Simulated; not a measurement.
# RbCl: a two-dimensional strain map

The task, for RbCl: strain the cell in the xy plane and along z independently.

Computed with an electronic-structure code (DFT PBE, scalar-relativistic, plane waves, PAW, unless a step's input says otherwise).

### Step 1. Starting point

It takes space group Fm-3m (No. 225, cubic). Conventional cell: a = 6.548 Å, b = 6.548 Å, c = 6.548 Å, α = 90.00°, β = 90.00°, γ = 90.00°. Rb (site symmetry m-3m) has 6 Cl at 3.27 Å as nearest neighbours. Around Cl (site symmetry m-3m) lie 6 Rb at 3.27 Å.

As a file:

```cif
data_structure
_symmetry_space_group_name_H-M 'Fm-3m'
_symmetry_Int_Tables_number 225
_cell_length_a 6.5480
_cell_length_b 6.5480
_cell_length_c 6.5480
_cell_angle_alpha 90.000
_cell_angle_beta 90.000
_cell_angle_gamma 90.000
_cell_volume 280.75
loop_
_atom_site_label
_atom_site_type_symbol
_atom_site_symmetry_multiplicity
_atom_site_Wyckoff_symbol
_atom_site_fract_x
_atom_site_fract_y
_atom_site_fract_z
_atom_site_occupancy
Rb1 Rb 4 a 0.00000 0.00000 0.00000 1
Cl1 Cl 4 b 0.50000 0.00000 0.00000 1
```

The cell is taken as given, not relaxed at this level.

### Step 2. The reference cell

Reference values: F = -4350.7484 eV; pressure 1.15 GPa; largest force 0.000 eV/Å; gap on the mesh 5.05 eV. It was computed beforehand with the settings of the runs below.

### Step 3. Next: a two-dimensional strain map

The cell is strained by p along both x and y and by q along z, with fractional coordinates fixed.

### Step 4. Point p = -0.080, q = -0.080

Contents of input.yaml:

```yaml
crystal:
  lattice:
    - [0.0, 3.01208, 3.01208]
    - [3.01208, 0.0, 3.01208]
    - [3.01208, 3.01208, 0.0]
  atoms:
    - { symbol: Rb, position: [0.0, 0.0, 0.0] }
    - { symbol: Cl, position: [0.5, 0.5, 0.5] }
basis:
  ecutwfc: 420
kpoints:
  mp_grid: { grid: [6, 6, 6] }
hamiltonian:
  xc: pbe
scf:
  occupations: { method: gaussian, width: 0.05 }
output:
  forces: true
  stress: true
  eigenvalues: true
```

Output, cut to the lines that bear on the results:

```text
Warning: RAYON_NUM_THREADS=1 ignored (pool sized by the plan → 1); use --threads N
[...]
Pseudopotentials: kind: paw
Pseudopotential: Rb, paw, valence charge 9, recommended cutoff 420 eV (normal), Rb.paw
Pseudopotential: Cl, paw, valence charge 7, recommended cutoff 420 eV (normal), Cl.paw
Functional definition: PBE
[...]
Crystal: 2 atoms, lattice volume = 54.655 Å³
Basis set: ecut = 420 eV, 1067 PW (Γ), exchange–correlation on 60×60×60 points (8 copies of the dense FFT grid, shifted against one another)
Bands: 12, of which v1, the nominal top of the filled ones, is band 8 counted from 1 (7 counted from 0)
Symmetry: 48 space group operations
Space group: Fm-3m (ITA 225), of the structure as read, at distance tolerance 3.8e-5 Å
k-points: 16 of 216
[...]
SCF iter   1: F=—  HF=-4350.298298 eV  |F-HF|=—  |Δ(HF+E_count)|=         —  Δρ=5.13e-4  dr2=2.58e-4  ethr=1.77e-3  ⟨swp⟩=8.2  Hψ=1378  notcnv=0
[...]
SCF iter   6: F=-4350.298380 eV  HF=-4350.298380 eV  |F-HF|=9.82e-11  |Δ(HF+E_count)|=  6.49e-10  Δρ=4.58e-7  dr2=1.33e-10  ethr=5.56e-11  ⟨swp⟩=3.1  Hψ=775  notcnv=0
[...]
SCF converged after 6 iterations
Free energy (F): -4350.298380 eV
[...]
E sigma→0 (E₀):  -4350.298380 eV
Fermi energy:    6.029741 eV
[...]
--- Forces (eV/Å), atoms counted from 1 ---
  atom   1  Rb    -0.00000000     0.00000000    -0.00000000
  atom   2  Cl     0.00000000    -0.00000000     0.00000000
[...]
--- Stress (GPa, compression-positive) ---
       10.014140       0.000000       0.000000
        0.000000      10.014140       0.000000
        0.000000       0.000000      10.014140
  P = ⅓ Tr σ = 10.0141 GPa (100.141 kbar)
--- Band table (eV; the first three rows and the last of 16) ---
  k-point 0: bands = ["-20.3027", "-9.1804", "-4.3325", "-4.3325", "-4.3325", "3.1158", "3.1158", "3.1158", "9.1002", "11.1129", "11.1129", "11.1129"]
[...]
```

It took 0.35 s on 1 thread of an x86-64 CPU, shared host; peak memory 0.33 GiB.

### Step 5. At p = -0.080, q = 0.000

input.yaml: that of step 4 with these lines changed.

```diff
@@ -2,4 +2,4 @@
   lattice:
-    - [0.0, 3.01208, 3.01208]
-    - [3.01208, 0.0, 3.01208]
+    - [0.0, 3.01208, 3.274]
+    - [3.01208, 0.0, 3.274]
     - [3.01208, 3.01208, 0.0]
```

Output, cut to the lines that bear on the results:

```text
[...]
SCF converged after 6 iterations
Free energy (F): -4350.464553 eV
[...]
E sigma→0 (E₀):  -4350.464553 eV
Fermi energy:    5.201900 eV
[...]
--- Forces (eV/Å), atoms counted from 1 ---
  atom   1  Rb     0.00000000     0.00000000     0.00000000
  atom   2  Cl     0.00000000    -0.00000000    -0.00000000
[...]
--- Stress (GPa, compression-positive) ---
        8.717248       0.000000      -0.000000
        0.000000       8.717248      -0.000000
       -0.000000      -0.000000       2.412480
  P = ⅓ Tr σ = 6.6157 GPa (66.157 kbar)
--- Band table (eV; the first three rows and the last of 30) ---
  k-point 0: bands = ["-21.1606", "-9.8248", "-5.2297", "-5.2297", "-5.1790", "2.2466", "2.4557", "2.4557", "7.9477", "10.0162", "10.6237", "10.6237"]
[...]
```

It took 0.52 s on 1 thread of an x86-64 CPU, shared host; peak memory 0.35 GiB.

### Step 6. At p = -0.080, q = 0.080

input.yaml: that of step 5 with these lines changed.

```diff
@@ -2,4 +2,4 @@
   lattice:
-    - [0.0, 3.01208, 3.274]
-    - [3.01208, 0.0, 3.274]
+    - [0.0, 3.01208, 3.53592]
+    - [3.01208, 0.0, 3.53592]
     - [3.01208, 3.01208, 0.0]
```

Output, cut to the lines that bear on the results:

```text
[...]
SCF converged after 6 iterations
Free energy (F): -4350.488665 eV
[...]
E sigma→0 (E₀):  -4350.488665 eV
Fermi energy:    4.418909 eV
[...]
--- Forces (eV/Å), atoms counted from 1 ---
  atom   1  Rb    -0.00000000     0.00000000     0.00000000
  atom   2  Cl     0.00000000     0.00000000     0.00000000
[...]
--- Stress (GPa, compression-positive) ---
        7.679199       0.000000       0.000000
        0.000000       7.679199       0.000000
        0.000000       0.000000      -0.294405
  P = ⅓ Tr σ = 5.0213 GPa (50.213 kbar)
--- Band table (eV; the first three rows and the last of 30) ---
  k-point 0: bands = ["-21.8828", "-10.3748", "-5.9678", "-5.9678", "-5.9475", "1.6082", "1.8801", "1.8801", "6.9574", "9.1312", "10.2134", "10.2134"]
[...]
```

Run time: 0.57 s. Hardware: 1 thread of an x86-64 CPU, shared host; peak memory 0.36 GiB.

### Step 7. Point p = 0.000, q = -0.080

input.yaml: that of step 6 with these lines changed.

```diff
@@ -2,5 +2,5 @@
   lattice:
-    - [0.0, 3.01208, 3.53592]
-    - [3.01208, 0.0, 3.53592]
-    - [3.01208, 3.01208, 0.0]
+    - [0.0, 3.274, 3.01208]
+    - [3.274, 0.0, 3.01208]
+    - [3.274, 3.274, 0.0]
   atoms:
```

Output, cut to the lines that bear on the results:

```text
[...]
SCF converged after 6 iterations
Free energy (F): -4350.615541 eV
[...]
E sigma→0 (E₀):  -4350.615541 eV
Fermi energy:    4.423004 eV
[...]
--- Forces (eV/Å), atoms counted from 1 ---
  atom   1  Rb     0.00000000     0.00000000     0.00000000
  atom   2  Cl     0.00000000     0.00000000    -0.00000000
[...]
--- Stress (GPa, compression-positive) ---
        1.778635       0.000000       0.000000
        0.000000       1.778635       0.000000
        0.000000       0.000000       7.478156
  P = ⅓ Tr σ = 3.6785 GPa (36.785 kbar)
--- Band table (eV; the first three rows and the last of 30) ---
  k-point 0: bands = ["-21.9850", "-10.3994", "-6.0877", "-6.0192", "-6.0192", "1.6455", "1.6455", "1.8558", "6.9902", "9.5640", "9.5640", "10.1257"]
[...]
```

Run time: 0.59 s. Hardware: 1 thread of an x86-64 CPU, shared host; peak memory 0.36 GiB.

### Step 8. At p = 0.000, q = 0.080

input.yaml: that of step 7 with these lines changed.

```diff
@@ -2,4 +2,4 @@
   lattice:
-    - [0.0, 3.274, 3.01208]
-    - [3.274, 0.0, 3.01208]
+    - [0.0, 3.274, 3.53592]
+    - [3.274, 0.0, 3.53592]
     - [3.274, 3.274, 0.0]
```

Output, cut to the lines that bear on the results:

```text
[...]
SCF converged after 6 iterations
Free energy (F): -4350.743722 eV
[...]
E sigma→0 (E₀):  -4350.743722 eV
Fermi energy:    3.018372 eV
[...]
--- Forces (eV/Å), atoms counted from 1 ---
  atom   1  Rb    -0.00000000     0.00000000     0.00000000
  atom   2  Cl     0.00000000     0.00000000     0.00000000
[...]
--- Stress (GPa, compression-positive) ---
        0.670269       0.000000       0.000000
        0.000000       0.670269       0.000000
        0.000000       0.000000      -1.000226
  P = ⅓ Tr σ = 0.1134 GPa (1.134 kbar)
--- Band table (eV; the first three rows and the last of 30) ---
  k-point 0: bands = ["-23.4501", "-11.3425", "-7.5101", "-7.4969", "-7.4969", "0.5727", "0.6319", "0.6319", "5.4044", "8.2700", "8.7099", "8.7099"]
[...]
```

Wall time 0.65 s (1 thread of an x86-64 CPU, shared host); peak memory 0.37 GiB.

### Step 9. Point p = 0.080, q = -0.080

input.yaml: that of step 8 with these lines changed.

```diff
@@ -2,5 +2,5 @@
   lattice:
-    - [0.0, 3.274, 3.53592]
-    - [3.274, 0.0, 3.53592]
-    - [3.274, 3.274, 0.0]
+    - [0.0, 3.53592, 3.01208]
+    - [3.53592, 0.0, 3.01208]
+    - [3.53592, 3.53592, 0.0]
   atoms:
```

Output, cut to the lines that bear on the results:

```text
[...]
SCF converged after 6 iterations
Free energy (F): -4350.626176 eV
[...]
E sigma→0 (E₀):  -4350.626176 eV
Fermi energy:    3.127636 eV
[...]
--- Forces (eV/Å), atoms counted from 1 ---
  atom   1  Rb    -0.00000000    -0.00000000     0.00000000
  atom   2  Cl     0.00000000     0.00000000    -0.00000000
[...]
--- Stress (GPa, compression-positive) ---
       -0.894418       0.000000       0.000000
        0.000000      -0.894418       0.000000
        0.000000       0.000000       5.548201
  P = ⅓ Tr σ = 1.2531 GPa (12.531 kbar)
--- Band table (eV; the first three rows and the last of 30) ---
  k-point 0: bands = ["-23.3397", "-11.3338", "-7.4628", "-7.3985", "-7.3985", "0.5905", "0.5905", "0.8510", "5.4042", "8.3618", "8.3618", "9.0784"]
[...]
```

It took 0.62 s on 1 thread of an x86-64 CPU, shared host; peak memory 0.37 GiB.

### Step 10. p = 0.080, q = 0.000

input.yaml: that of step 9 with these lines changed.

```diff
@@ -2,4 +2,4 @@
   lattice:
-    - [0.0, 3.53592, 3.01208]
-    - [3.53592, 0.0, 3.01208]
+    - [0.0, 3.53592, 3.274]
+    - [3.53592, 0.0, 3.274]
     - [3.53592, 3.53592, 0.0]
```

Output, cut to the lines that bear on the results:

```text
[...]
SCF converged after 6 iterations
Free energy (F): -4350.725064 eV
[...]
E sigma→0 (E₀):  -4350.725064 eV
Fermi energy:    2.472766 eV
[...]
--- Forces (eV/Å), atoms counted from 1 ---
  atom   1  Rb     0.00000000     0.00000000     0.00000000
  atom   2  Cl    -0.00000000    -0.00000000    -0.00000000
[...]
--- Stress (GPa, compression-positive) ---
       -1.267009       0.000000      -0.000000
        0.000000      -1.267009      -0.000000
       -0.000000      -0.000000       0.194496
  P = ⅓ Tr σ = -0.7798 GPa (-7.798 kbar)
--- Band table (eV; the first three rows and the last of 30) ---
  k-point 0: bands = ["-24.0951", "-11.7304", "-8.1476", "-8.1476", "-8.1400", "0.1503", "0.1503", "0.2034", "4.7422", "7.9065", "7.9065", "8.3114"]
[...]
```

Wall time 0.68 s (1 thread of an x86-64 CPU, shared host); peak memory 0.38 GiB.

### Step 11. p = 0.080, q = 0.080

input.yaml: that of step 10 with these lines changed.

```diff
@@ -2,4 +2,4 @@
   lattice:
-    - [0.0, 3.53592, 3.274]
-    - [3.53592, 0.0, 3.274]
+    - [0.0, 3.53592, 3.53592]
+    - [3.53592, 0.0, 3.53592]
     - [3.53592, 3.53592, 0.0]
```

Output, cut to the lines that bear on the results:

```text
[...]
SCF converged after 6 iterations
Free energy (F): -4350.690059 eV
[...]
E sigma→0 (E₀):  -4350.690059 eV
Fermi energy:    1.958360 eV
[...]
--- Forces (eV/Å), atoms counted from 1 ---
  atom   1  Rb    -0.00000000     0.00000000     0.00000000
  atom   2  Cl     0.00000000    -0.00000000    -0.00000000
[...]
--- Stress (GPa, compression-positive) ---
       -1.545246      -0.000000       0.000000
       -0.000000      -1.545246      -0.000000
        0.000000       0.000000      -1.545246
  P = ⅓ Tr σ = -1.5452 GPa (-15.452 kbar)
--- Band table (eV; the first three rows and the last of 16) ---
  k-point 0: bands = ["-24.7236", "-12.0716", "-8.7664", "-8.7664", "-8.7664", "-0.2303", "-0.2303", "-0.2303", "4.1464", "7.5288", "7.5288", "7.5288"]
[...]
```

It took 0.49 s on 1 thread of an x86-64 CPU, shared host; peak memory 0.37 GiB.

### Step 12. At p = -0.080, q = -0.040

input.yaml: that of step 11 with these lines changed.

```diff
@@ -2,5 +2,5 @@
   lattice:
-    - [0.0, 3.53592, 3.53592]
-    - [3.53592, 0.0, 3.53592]
-    - [3.53592, 3.53592, 0.0]
+    - [0.0, 3.01208, 3.14304]
+    - [3.01208, 0.0, 3.14304]
+    - [3.01208, 3.01208, 0.0]
   atoms:
```

Output, cut to the lines that bear on the results:

```text
Warning: RAYON_NUM_THREADS=1 ignored (pool sized by the plan → 1); use --threads N
[...]
Pseudopotentials: kind: paw
Pseudopotential: Rb, paw, valence charge 9, recommended cutoff 420 eV (normal), Rb.paw
Pseudopotential: Cl, paw, valence charge 7, recommended cutoff 420 eV (normal), Cl.paw
Functional definition: PBE
[...]
Crystal: 2 atoms, lattice volume = 57.031 Å³
Basis set: ecut = 420 eV, 1131 PW (Γ), exchange–correlation on 60×60×60 points (8 copies of the dense FFT grid, shifted against one another)
Bands: 12, of which v1, the nominal top of the filled ones, is band 8 counted from 1 (7 counted from 0)
Symmetry: 16 space group operations
Space group: I4/mmm (ITA 139), of the structure as read, at distance tolerance 3.8e-5 Å
k-points: 30 of 216
[...]
SCF iter   1: F=—  HF=-4350.408992 eV  |F-HF|=—  |Δ(HF+E_count)|=         —  Δρ=3.91e-4  dr2=1.46e-4  ethr=1.77e-3  ⟨swp⟩=8.1  Hψ=2600  notcnv=0
[...]
SCF iter   6: F=-4350.409150 eV  HF=-4350.409150 eV  |F-HF|=1.07e-10  |Δ(HF+E_count)|=   2.48e-8  Δρ=1.25e-6  dr2=1.03e-9  ethr=1.99e-10  ⟨swp⟩=2.7  Hψ=1443  notcnv=0
[...]
SCF converged after 6 iterations
Free energy (F): -4350.409150 eV
[...]
E sigma→0 (E₀):  -4350.409150 eV
Fermi energy:    5.642219 eV
[...]
--- Forces (eV/Å), atoms counted from 1 ---
  atom   1  Rb    -0.00000000     0.00000000     0.00000000
  atom   2  Cl     0.00000000    -0.00000000    -0.00000000
[...]
--- Stress (GPa, compression-positive) ---
        9.330659       0.000000       0.000000
        0.000000       9.330659       0.000000
        0.000000      -0.000000       5.299227
  P = ⅓ Tr σ = 7.9868 GPa (79.868 kbar)
--- Band table (eV; the first three rows and the last of 30) ---
  k-point 0: bands = ["-20.7502", "-9.5164", "-4.8037", "-4.8037", "-4.7615", "2.6409", "2.7744", "2.7744", "8.5098", "10.5340", "10.8568", "10.8568"]
[...]
```

Wall time 0.51 s (1 thread of an x86-64 CPU, shared host); peak memory 0.36 GiB.

### Step 13. Point p = -0.080, q = 0.040

input.yaml: that of step 12 with these lines changed.

```diff
@@ -2,4 +2,4 @@
   lattice:
-    - [0.0, 3.01208, 3.14304]
-    - [3.01208, 0.0, 3.14304]
+    - [0.0, 3.01208, 3.40496]
+    - [3.01208, 0.0, 3.40496]
     - [3.01208, 3.01208, 0.0]
```

Output, cut to the lines that bear on the results:

```text
[...]
SCF converged after 6 iterations
Free energy (F): -4350.486435 eV
[...]
E sigma→0 (E₀):  -4350.486435 eV
Fermi energy:    4.793747 eV
[...]
--- Forces (eV/Å), atoms counted from 1 ---
  atom   1  Rb     0.00000000     0.00000000     0.00000000
  atom   2  Cl     0.00000000    -0.00000000     0.00000000
[...]
--- Stress (GPa, compression-positive) ---
        8.168836       0.000000      -0.000000
        0.000000       8.168836      -0.000000
       -0.000000      -0.000000       0.690989
  P = ⅓ Tr σ = 5.6762 GPa (56.762 kbar)
--- Band table (eV; the first three rows and the last of 30) ---
  k-point 0: bands = ["-21.5372", "-10.1098", "-5.6161", "-5.6161", "-5.5758", "1.9079", "2.1582", "2.1582", "7.4289", "9.5509", "10.4102", "10.4102"]
[...]
```

It took 0.57 s on 1 thread of an x86-64 CPU, shared host; peak memory 0.36 GiB.

### Step 14. Point p = -0.040, q = -0.080

input.yaml: that of step 13 with these lines changed.

```diff
@@ -2,5 +2,5 @@
   lattice:
-    - [0.0, 3.01208, 3.40496]
-    - [3.01208, 0.0, 3.40496]
-    - [3.01208, 3.01208, 0.0]
+    - [0.0, 3.14304, 3.01208]
+    - [3.14304, 0.0, 3.01208]
+    - [3.14304, 3.14304, 0.0]
   atoms:
```

Output, cut to the lines that bear on the results:

```text
Warning: RAYON_NUM_THREADS=1 ignored (pool sized by the plan → 1); use --threads N
[...]
Pseudopotentials: kind: paw
Pseudopotential: Rb, paw, valence charge 9, recommended cutoff 420 eV (normal), Rb.paw
Pseudopotential: Cl, paw, valence charge 7, recommended cutoff 420 eV (normal), Cl.paw
Functional definition: PBE
[...]
Crystal: 2 atoms, lattice volume = 59.511 Å³
Basis set: ecut = 420 eV, 1187 PW (Γ), exchange–correlation on 60×60×60 points (8 copies of the dense FFT grid, shifted against one another)
Bands: 12, of which v1, the nominal top of the filled ones, is band 8 counted from 1 (7 counted from 0)
Symmetry: 16 space group operations
Space group: I4/mmm (ITA 139), of the structure as read, at distance tolerance 3.9e-5 Å
k-points: 30 of 216
[...]
SCF iter   1: F=—  HF=-4350.515676 eV  |F-HF|=—  |Δ(HF+E_count)|=         —  Δρ=3.50e-4  dr2=1.20e-4  ethr=1.77e-3  ⟨swp⟩=8.3  Hψ=2580  notcnv=0
[...]
SCF iter   6: F=-4350.515891 eV  HF=-4350.515891 eV  |F-HF|=5.18e-11  |Δ(HF+E_count)|=   1.35e-9  Δρ=3.72e-7  dr2=1.09e-10  ethr=9.93e-11  ⟨swp⟩=2.9  Hψ=1461  notcnv=0
[...]
SCF converged after 6 iterations
Free energy (F): -4350.515891 eV
[...]
E sigma→0 (E₀):  -4350.515891 eV
Fermi energy:    5.211951 eV
[...]
--- Forces (eV/Å), atoms counted from 1 ---
  atom   1  Rb    -0.00000000    -0.00000000     0.00000000
  atom   2  Cl     0.00000000    -0.00000000     0.00000000
[...]
--- Stress (GPa, compression-positive) ---
        4.825163       0.000000       0.000000
        0.000000       4.825163      -0.000000
        0.000000       0.000000       8.662513
  P = ⅓ Tr σ = 6.1043 GPa (61.043 kbar)
--- Band table (eV; the first three rows and the last of 30) ---
  k-point 0: bands = ["-21.1890", "-9.8332", "-5.2646", "-5.2167", "-5.2167", "2.3145", "2.3145", "2.4491", "7.9748", "10.2878", "10.2878", "10.5982"]
[...]
```

It took 0.51 s on 1 thread of an x86-64 CPU, shared host; peak memory 0.36 GiB.

### Step 15. Point p = -0.040, q = 0.000

input.yaml: that of step 14 with these lines changed.

```diff
@@ -2,4 +2,4 @@
   lattice:
-    - [0.0, 3.14304, 3.01208]
-    - [3.14304, 0.0, 3.01208]
+    - [0.0, 3.14304, 3.274]
+    - [3.14304, 0.0, 3.274]
     - [3.14304, 3.14304, 0.0]
```

Output, cut to the lines that bear on the results:

```text
Warning: RAYON_NUM_THREADS=1 ignored (pool sized by the plan → 1); use --threads N
[...]
Pseudopotentials: kind: paw
Pseudopotential: Rb, paw, valence charge 9, recommended cutoff 420 eV (normal), Rb.paw
Pseudopotential: Cl, paw, valence charge 7, recommended cutoff 420 eV (normal), Cl.paw
Functional definition: PBE
[...]
Crystal: 2 atoms, lattice volume = 64.686 Å³
Basis set: ecut = 420 eV, 1267 PW (Γ), exchange–correlation on 64×64×60 points (8 copies of the dense FFT grid, shifted against one another)
Bands: 12, of which v1, the nominal top of the filled ones, is band 8 counted from 1 (7 counted from 0)
Symmetry: 16 space group operations
Space group: I4/mmm (ITA 139), of the structure as read, at distance tolerance 4.0e-5 Å
k-points: 30 of 216
[...]
SCF iter   1: F=—  HF=-4350.665414 eV  |F-HF|=—  |Δ(HF+E_count)|=         —  Δρ=2.68e-4  dr2=6.12e-5  ethr=1.77e-3  ⟨swp⟩=8.2  Hψ=2567  notcnv=0
[...]
SCF iter   6: F=-4350.665676 eV  HF=-4350.665676 eV  |F-HF|=1.73e-11  |Δ(HF+E_count)|=   4.20e-9  Δρ=1.60e-7  dr2=1.21e-11  ethr=5.18e-12  ⟨swp⟩=2.1  Hψ=1311  notcnv=0
[...]
SCF converged after 6 iterations
Free energy (F): -4350.665676 eV
[...]
E sigma→0 (E₀):  -4350.665676 eV
Fermi energy:    4.360565 eV
[...]
--- Forces (eV/Å), atoms counted from 1 ---
  atom   1  Rb    -0.00000000     0.00000000     0.00000000
  atom   2  Cl     0.00000000    -0.00000000     0.00000000
[...]
--- Stress (GPa, compression-positive) ---
        3.942430       0.000000       0.000000
        0.000000       3.942430       0.000000
        0.000000      -0.000000       1.741035
  P = ⅓ Tr σ = 3.2086 GPa (32.086 kbar)
--- Band table (eV; the first three rows and the last of 30) ---
  k-point 0: bands = ["-22.0147", "-10.4052", "-6.0666", "-6.0666", "-6.0521", "1.6391", "1.7155", "1.7155", "7.0053", "9.5379", "9.8119", "9.8119"]
[...]
```

It took 0.59 s on 1 thread of an x86-64 CPU, shared host; peak memory 0.36 GiB.

### Step 16. At p = -0.040, q = 0.080

input.yaml: that of step 15 with these lines changed.

```diff
@@ -2,4 +2,4 @@
   lattice:
-    - [0.0, 3.14304, 3.274]
-    - [3.14304, 0.0, 3.274]
+    - [0.0, 3.14304, 3.53592]
+    - [3.14304, 0.0, 3.53592]
     - [3.14304, 3.14304, 0.0]
```

Output, cut to the lines that bear on the results:

```text
[...]
SCF converged after 6 iterations
Free energy (F): -4350.675699 eV
[...]
E sigma→0 (E₀):  -4350.675699 eV
Fermi energy:    3.671451 eV
[...]
--- Forces (eV/Å), atoms counted from 1 ---
  atom   1  Rb    -0.00000000     0.00000000     0.00000000
  atom   2  Cl     0.00000000     0.00000000     0.00000000
[...]
--- Stress (GPa, compression-positive) ---
        3.252433       0.000000       0.000000
        0.000000       3.252433       0.000000
        0.000000       0.000000      -0.667294
  P = ⅓ Tr σ = 1.9459 GPa (19.459 kbar)
--- Band table (eV; the first three rows and the last of 30) ---
  k-point 0: bands = ["-22.7067", "-10.8952", "-6.7716", "-6.7664", "-6.7664", "1.0557", "1.1941", "1.1941", "6.1484", "8.6837", "9.4151", "9.4151"]
[...]
```

It took 0.6 s on 1 thread of an x86-64 CPU, shared host; peak memory 0.36 GiB.

[end of part 1 of 2]
